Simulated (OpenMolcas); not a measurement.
# APF/def2-TZVPP (core potential) run of IBr (iodine monobromide)

Aim: the vertical ionisation energy of IBr (iodine monobromide) at APF/def2-TZVPP (core potential), from 2 runs. 

Program for the calculation: OpenMolcas 26.06.

**What was measured.**

NIST CCCBDB quotes, for the gas: dipole moment 0.74 D.

How close the calculation comes is told below.

## (1) Starting point

IBr has 2 atoms, charge 0, and is taken as a singlet. As SMILES, `BrI`. The shape is that of a PBE0-D4/def2-TZVP optimisation.

Bond lengths: Br1–I2 2.464 Å.

## (2) The energy at APF/def2-TZVPP (core potential)

Input file input.xyz:

```xyz
2

Br     0.000000     0.000000    -0.002890
I      0.000000     0.000000     2.460860
```

Input file job.inp:

```
* BrI Kohn-Sham DFT

&GATEWAY
 BasLib
 $CurrDir
 Coord
 input.xyz
 Basis
 def2-TZVPP
 Group
 NoSym

&SEWARD

&SCF
 KSDFT
 HYB_GGA_XC_APF
 PrOrbitals
 1 1
```

The basis set def2-TZVPP is read from a file made from the Basis Set Exchange's data (not shown).

Launch:

```console
$ export MOLCAS_MEM=1860
$ pymolcas job.inp > job.log
```

Log:

```text
--- Start Module: gateway ---
[...]
--- Stop Module: gateway /rc=_RC_ALL_IS_WELL_ ---
--- Start Module: seward ---
[...]
      Basis functions           98
--- Stop Module: seward /rc=_RC_ALL_IS_WELL_ ---
[...]
--- Start Module: scf ---
[...]
       Convergence after  11 Iterations
[...]
::    Total KS-DFT energy                           -2871.7640400169
[...]
      Total spin, S                                     0.0000000000
[...]
      Total electronic charge=   60.000000
      Total            charge=   -0.000000
[...]
      Dipole Moment (debye):
      Origin of the operator (angstrom)=    0.0000    0.0000    1.5162
                   X= -5.3903E-15               Y=  5.3221E-15               Z=  7.0845E-01           Total=  7.0845E-01
      Quadrupole Moment (debye*angstrom):
[...]
--- Stop Module: scf /rc=_RC_ALL_IS_WELL_ ---
[...]
```

Run time: 7.2 s. Hardware: 1 thread of Arm Neoverse V1, shared host; peak memory 0.55 GiB.

## (3) The doublet cation

input.xyz is that of step 2.

Input file job.input:

```
>>> EXPORT MOLCAS_PRINT=2

&GATEWAY
 BasLib=$CurrDir
 Coord=input.xyz
 Basis=def2-TZVPP
 Group=NoSym

&SEWARD

&SCF
 UHF
 Charge=1
 Spin=2
 KSDFT=HYB_GGA_XC_APF
 PrOrbitals=1 1
```

The basis set def2-TZVPP is read from a file made from the Basis Set Exchange's data (not shown).

Launch:

```console
$ export MOLCAS_MEM=1860
$ pymolcas job.input > job.log
```

Log:

```text
--- Start Module: gateway ---
[...]
--- Stop Module: gateway /rc=_RC_ALL_IS_WELL_ ---
--- Start Module: seward ---
[...]
      Basis functions           98
--- Stop Module: seward /rc=_RC_ALL_IS_WELL_ ---
[...]
--- Start Module: scf ---
[...]
       Convergence after  24 Iterations
[...]
::    Total KS-DFT energy                           -2871.3988660541
[...]
      Total spin, S                                     0.5018433648
[...]
      Total electronic charge=   59.000000
      Total            charge=    1.000000
[...]
      Dipole Moment (debye):
      Origin of the operator (angstrom)=    0.0000    0.0000    1.5162
                   X= -1.5662E-16               Y=  5.5130E-15               Z=  6.7346E-01           Total=  6.7346E-01
      Center of Charge (angstrom)
[...]
--- Stop Module: scf /rc=_RC_ALL_IS_WELL_ ---
[...]
```

Wall time 14 s (1 thread of Arm Neoverse V1, shared host); peak memory 0.55 GiB.

## (4) What came out

At APF/def2-TZVPP (core potential):

```
                                          quantity           value
                         singlet IBr: total energy  -2871.76404 Eh
                        singlet IBr: dipole moment          0.71 D
                          singlet IBr: HOMO energy        -7.57 eV
                          singlet IBr: LUMO energy        -3.65 eV
                        singlet IBr: HOMO–LUMO gap         3.92 eV
                      doublet cation: total energy  -2871.39887 Eh
doublet cation: HOMO energy (highest over α and β)       -14.10 eV
 doublet cation: LUMO energy (lowest over α and β)       -12.31 eV
                              doublet cation: ⟨S²⟩           0.754
vertical ionisation energy (to the doublet cation)        9.937 eV
```

**Reading.** The vertical ionisation energy comes to 9.94 eV (229 kcal/mol). −ε(HOMO) before ionisation, 7.57 eV, is 2.37 eV below this ionisation energy. At APF/def2-TZVPP: The measured dipole moment is 0.74 D (NIST CCCBDB); the computed value is 0.03 D (4 %) too low.
